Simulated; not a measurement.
# ZrC: energies, forces and stress near the listed structure, part 2 of 2

Aim: see how energy, forces, stress and gap of ZrC answer to moves of single atoms, further strains and shifts, swapped elements, distortions that keep the symmetry, other functionals. Nothing is relaxed unless a step says so.

DFT PBE, scalar-relativistic, plane waves, PAW.

### Step 6. Substitution of an element, cell strained: Zr → Ag, first probe

Against the listed cell: Ag takes all sites of Zr, and lengths are scaled by 0.928 as a first guess of the size; strain xx, yy, zz, yz, xz, xy = +3.4, +3.4, -2.6, +0.0, +0.0, +0.0 %.

Contents of input.yaml:

```yaml
crystal:
  lattice:
    - [3.2551148746, 0.0, 0.0]
    - [-1.6275574373, 2.8190121736, 0.0]
    - [0.0, 0.0, 4.7827141553]
  atoms:
    - { symbol: Ag, position: [0.33333333, 0.66666667, 0.25] }
    - { symbol: Ag, position: [0.66666667, 0.33333333, 0.75] }
    - { symbol: C, position: [0.0, 0.0, 0.0] }
    - { symbol: C, position: [0.0, 0.0, 0.5] }
basis:
  ecutwfc: 420
kpoints:
  mp_grid: { grid: [6, 6, 4] }
hamiltonian:
  xc: pbe
scf:
  occupations: { method: gaussian, width: 0.1 }
output:
  forces: true
  stress: true
  eigenvalues: true
```

Standard output, shortened:

```text
Warning: RAYON_NUM_THREADS=1 ignored (pool sized by the plan → 1); use --threads N
[...]
Pseudopotentials: kind: paw
Pseudopotential: Ag, paw, valence charge 19, recommended cutoff 420 eV (normal), Ag.paw
Pseudopotential: C, paw, valence charge 4, recommended cutoff 420 eV (normal), C.paw
Functional definition: PBE
[...]
Crystal: 4 atoms, lattice volume = 43.887 Å³
Basis set: ecut = 420 eV, 891 PW (Γ), exchange–correlation on 48×48×64 points (8 copies of the dense FFT grid, shifted against one another)
Bands: 28, of which v1, the nominal top of the filled ones, is band 23 counted from 1 (22 counted from 0)
Symmetry: 24 space group operations
Space group: P63/mmc (ITA 194), of the structure as read, at distance tolerance 3.5e-5 Å
k-points: 21 of 144
[...]
SCF iter   1: F=—  HF=-15673.254121 eV  |F-HF|=—  |Δ(HF+E_count)|=         —  Δρ=4.09e-3  dr2=3.15e-3  ethr=1.77e-3  ⟨swp⟩=4.7  Hψ=2024  notcnv=0
[...]
SCF iter   6: F=-15673.255138 eV  HF=-15673.255138 eV  |F-HF|=6.34e-9  |Δ(HF+E_count)|=   8.82e-8  Δρ=5.71e-6  dr2=1.03e-8  ethr=2.17e-10  ⟨swp⟩=5.3  Hψ=2072  notcnv=0
[...]
SCF converged after 6 iterations
Free energy (F): -15673.255138 eV
[...]
E sigma→0 (E₀):  -15673.245996 eV
Entropy (-TS):   -0.018284 eV (-4.571 meV/atom)
Fermi energy:    17.385321 eV
[...]
--- Forces (eV/Å), atoms counted from 1 ---
  atom   1  Ag     0.00000000    -0.00000000     0.00000000
  atom   2  Ag    -0.00000000     0.00000000    -0.00000000
  atom   3  C      0.00000000     0.00000000     0.00000000
  atom   4  C      0.00000000    -0.00000000     0.00000000
[...]
--- Stress (GPa, compression-positive) ---
       35.108425      -0.000000       0.000000
        0.000000      35.108425      -0.000000
        0.000000      -0.000000      25.706250
  P = ⅓ Tr σ = 31.9744 GPa (319.744 kbar)
--- Band table (eV; the first three rows and the last of 21) ---
[...]
```

Wall time 1.6 s (1 thread of an x86-64 CPU, shared host); peak memory 0.34 GiB.

### Step 7. Substitution of an element, cell strained: Zr → Ag

Edit input.yaml of step 6 so:

```diff
@@ -13,3 +13,3 @@
 kpoints:
-  mp_grid: { grid: [6, 6, 4] }
+  mp_grid: { grid: [15, 15, 10] }
 hamiltonian:
@@ -22 +22,2 @@
   eigenvalues: true
+  populations: true
```

Standard output, shortened:

```text
Warning: RAYON_NUM_THREADS=1 ignored (pool sized by the plan → 1); use --threads N
[...]
[... 4 set-up lines as earlier in the session ...]
[...]
Crystal: 4 atoms, lattice volume = 43.887 Å³
Basis set: ecut = 420 eV, 891 PW (Γ), exchange–correlation on 48×48×64 points (8 copies of the dense FFT grid, shifted against one another)
Bands: 28, of which v1, the nominal top of the filled ones, is band 23 counted from 1 (22 counted from 0)
[... 2 set-up lines as earlier in the session ...]
k-points: 162 of 2250
[...]
SCF iter   1: F=—  HF=-15673.263932 eV  |F-HF|=—  |Δ(HF+E_count)|=         —  Δρ=4.95e-3  dr2=4.69e-3  ethr=1.77e-3  ⟨swp⟩=4.9  Hψ=15694  notcnv=0
[...]
SCF converged after 6 iterations
Free energy (F): -15673.264517 eV
[...]
E sigma→0 (E₀):  -15673.259559 eV
Entropy (-TS):   -0.009915 eV (-2.479 meV/atom)
Fermi energy:    17.483430 eV
[...]
--- Forces (eV/Å), atoms counted from 1 ---
  atom   1  Ag     0.00000000    -0.00000000    -0.00000000
  atom   2  Ag    -0.00000000     0.00000000     0.00000000
  atom   3  C      0.00000000    -0.00000000     0.00000000
  atom   4  C      0.00000000    -0.00000000     0.00000000
[...]
--- Stress (GPa, compression-positive) ---
       34.609292      -0.000000       0.000000
       -0.000000      34.609292      -0.000000
        0.000000      -0.000000      27.779280
  P = ⅓ Tr σ = 32.3326 GPa (323.326 kbar)
--- Band table (eV; the first three rows and the last of 162) ---
[...]
--- Löwdin populations: 4 sites ---
  site symbol       q [e]
     0     Ag     17.9776
     1     Ag     17.9776
     2      C      4.9190
     3      C      4.9190
  spilling = 0.004492 (of n_electrons = 46.000000)
```

It took 11 s on 1 thread of an x86-64 CPU, shared host; peak memory 0.44 GiB.

Site by site:

```
atom  Löwdin electrons
 Ag1             17.98
 Ag2             17.98
  C3              4.92
  C4              4.92
```

The Löwdin counts miss 0.21 of the 46 electrons, which the atomic orbitals do not span, so they are no charges.

### Step 8. A change within the space group

Against the listed cell: strain xx, yy, zz, yz, xz, xy = -5.5, -5.5, +0.5, +0.0, +0.0, +0.0 %.

Contents of input.yaml:

```yaml
crystal:
  lattice:
    - [3.2047076735, 0.0, 0.0]
    - [-1.6023538368, 2.775358257, 0.0]
    - [0.0, 0.0, 5.3161329613]
  atoms:
    - { symbol: Zr, position: [0.33333333, 0.66666667, 0.25] }
    - { symbol: Zr, position: [0.66666667, 0.33333333, 0.75] }
    - { symbol: C, position: [0.0, 0.0, 0.0] }
    - { symbol: C, position: [0.0, 0.0, 0.5] }
basis:
  ecutwfc: 420
kpoints:
  mp_grid: { grid: [15, 15, 8] }
hamiltonian:
  xc: pbe
scf:
  occupations: { method: gaussian, width: 0.1 }
output:
  forces: true
  stress: true
  eigenvalues: true
  populations: true
```

Standard output, shortened:

```text
Warning: RAYON_NUM_THREADS=1 ignored (pool sized by the plan → 1); use --threads N
[...]
[... 4 set-up lines as earlier in the session ...]
[...]
Crystal: 4 atoms, lattice volume = 47.283 Å³
Basis set: ecut = 420 eV, 953 PW (Γ), exchange–correlation on 48×48×72 points (8 copies of the dense FFT grid, shifted against one another)
Bands: 20, of which v1, the nominal top of the filled ones, is band 16 counted from 1 (15 counted from 0)
[... 1 set-up line as earlier in the session ...]
Space group: P63/mmc (ITA 194), of the structure as read, at distance tolerance 3.6e-5 Å
k-points: 135 of 1800
[...]
SCF iter   1: F=—  HF=-8871.896857 eV  |F-HF|=—  |Δ(HF+E_count)|=         —  Δρ=1.03e-2  dr2=3.49e-2  ethr=1.77e-3  ⟨swp⟩=5.0  Hψ=11398  notcnv=0
[...]
Entropy (-TS):   -0.003019 eV (-0.755 meV/atom)
Fermi energy:    16.761151 eV
[...]
--- Forces (eV/Å), atoms counted from 1 ---
  atom   1  Zr    -0.00000000    -0.00000000     0.00000000
  atom   2  Zr     0.00000000     0.00000000     0.00000000
  atom   3  C      0.00000000    -0.00000000     0.00000000
  atom   4  C      0.00000000    -0.00000000     0.00000000
[...]
--- Stress (GPa, compression-positive) ---
       29.859510       0.000000       0.000000
        0.000000      29.859510       0.000000
        0.000000       0.000000      18.932467
  P = ⅓ Tr σ = 26.2172 GPa (262.172 kbar)
--- Band table (eV; the first three rows and the last of 135) ---
  k-point 0: bands = ["-31.1864", "-31.0396", "-9.9833", "-8.9252", "-8.9252", "-8.8318", "-8.8318", "-8.8179", "4.7202", "8.6873", "10.5596", "14.0486", "14.0486", "15.7411", "15.7411", "17.3689", "18.1298", "18.1298", "18.7196", "18.9798"]
[...]
--- Löwdin populations: 4 sites ---
  site symbol       q [e]
     0     Zr     11.3340
     1     Zr     11.3340
     2      C      4.6213
     3      C      4.6213
  spilling = 0.002795 (of n_electrons = 32.000000)
```

Run time: 5.9 s. Hardware: 1 thread of an x86-64 CPU, shared host; peak memory 0.43 GiB.

Per atom:

```
atom  Löwdin electrons
 Zr1             11.33
 Zr2             11.33
  C3              4.62
  C4              4.62
```

### Step 9. A change within the space group

What differs from the listed cell: strain xx, yy, zz, yz, xz, xy = +4.0, +4.0, +1.0, +0.0, +0.0, +0.0 %.

Edit input.yaml of step 8 so:

```diff
@@ -2,5 +2,5 @@
   lattice:
-    - [3.2047076735, 0.0, 0.0]
-    - [-1.6023538368, 2.775358257, 0.0]
-    - [0.0, 0.0, 5.3161329613]
+    - [3.5268640046, 0.0, 0.0]
+    - [-1.7634320023, 3.0543538236, 0.0]
+    - [0.0, 0.0, 5.3425303258]
   atoms:
@@ -22,2 +22 @@
   eigenvalues: true
-  populations: true
```

Standard output, shortened:

```text
Warning: RAYON_NUM_THREADS=1 ignored (pool sized by the plan → 1); use --threads N
[...]
[... 4 set-up lines as earlier in the session ...]
[...]
Crystal: 4 atoms, lattice volume = 57.551 Å³
Basis set: ecut = 420 eV, 1103 PW (Γ), exchange–correlation on 48×48×72 points (8 copies of the dense FFT grid, shifted against one another)
Bands: 20, of which v1, the nominal top of the filled ones, is band 16 counted from 1 (15 counted from 0)
[... 2 set-up lines as earlier in the session ...]
k-points: 135 of 1800
[...]
SCF iter   1: F=—  HF=-8871.969478 eV  |F-HF|=—  |Δ(HF+E_count)|=         —  Δρ=6.33e-3  dr2=1.58e-2  ethr=1.77e-3  ⟨swp⟩=4.2  Hψ=10534  notcnv=0
[...]
SCF converged after 6 iterations
Free energy (F): -8871.967404 eV
[...]
E sigma→0 (E₀):  -8871.965943 eV
Entropy (-TS):   -0.002921 eV (-0.730 meV/atom)
Fermi energy:    13.708046 eV
[...]
--- Forces (eV/Å), atoms counted from 1 ---
  atom   1  Zr     0.00000000     0.00000000    -0.00000000
  atom   2  Zr     0.00000000    -0.00000000     0.00000000
  atom   3  C      0.00000000     0.00000000     0.00000000
  atom   4  C     -0.00000000     0.00000000    -0.00000000
[...]
--- Stress (GPa, compression-positive) ---
      -20.137537       0.000000      -0.000000
        0.000000     -20.137537       0.000000
       -0.000000       0.000000     -13.212685
  P = ⅓ Tr σ = -17.8293 GPa (-178.293 kbar)
--- Band table (eV; the first three rows and the last of 135) ---
  k-point 0: bands = ["-35.1753", "-35.0916", "-13.5553", "-13.0576", "-13.0576", "-12.9703", "-12.9703", "-12.8895", "2.0061", "5.3497", "8.0179", "10.7968", "10.7968", "12.4681", "12.4681", "14.5139", "14.6974", "14.6974", "14.8850", "14.8850"]
[...]
```

It took 5.8 s on 1 thread of an x86-64 CPU, shared host; peak memory 0.45 GiB.

### Step 10. Summary of results

This closing draws on all 2 parts.

| step | case | energy (meV/atom) | pressure (GPa) | largest force (eV/Å) | gap on the mesh (eV) |
| --- | --- | --- | --- | --- | --- |
| 2 | a distortion of lower symmetry | +0.0 | 5.3 | 1.47 | 0.00 |
| 3 | a change within the space group | +33.1* | -22.3 | 0.00 | 0.00 |
| 4 | another functional, on a distorted cell: PBEsol | n/a | -7.8 | 0.00 | 0.00 |
| 5 | one atom moved | -22.1 | 0.9 | 3.91 | 0.00 |
| 7 | substitution of an element, cell strained: Zr → Ag | n/a | 32.3 | 0.00 | 0.00 |
| 8 | a change within the space group | -26.0* | 26.2 | 0.00 | 0.00 |
| 9 | a change within the space group | -45.4* | -17.8 | 0.00 | 0.00 |

Energies are counted from step 2, with the smearing taken to zero; a star marks another k mesh, which can shift energies by itself, so starred rows don't rank against the others. Other atoms or functionals have another zero of energy (n/a). A gap of 0.00 means none on the mesh at this level.

In words: Among the distorted cells of the listed formula and level the largest force, 3.91 eV/Å, acts on Zr1 in step 5. The pressure is 26.2 GPa in the smallest cell and -22.3 GPa in the largest; between them shape and moved atoms count too. The distorted cells of the listed formula and level show no gap on the mesh.
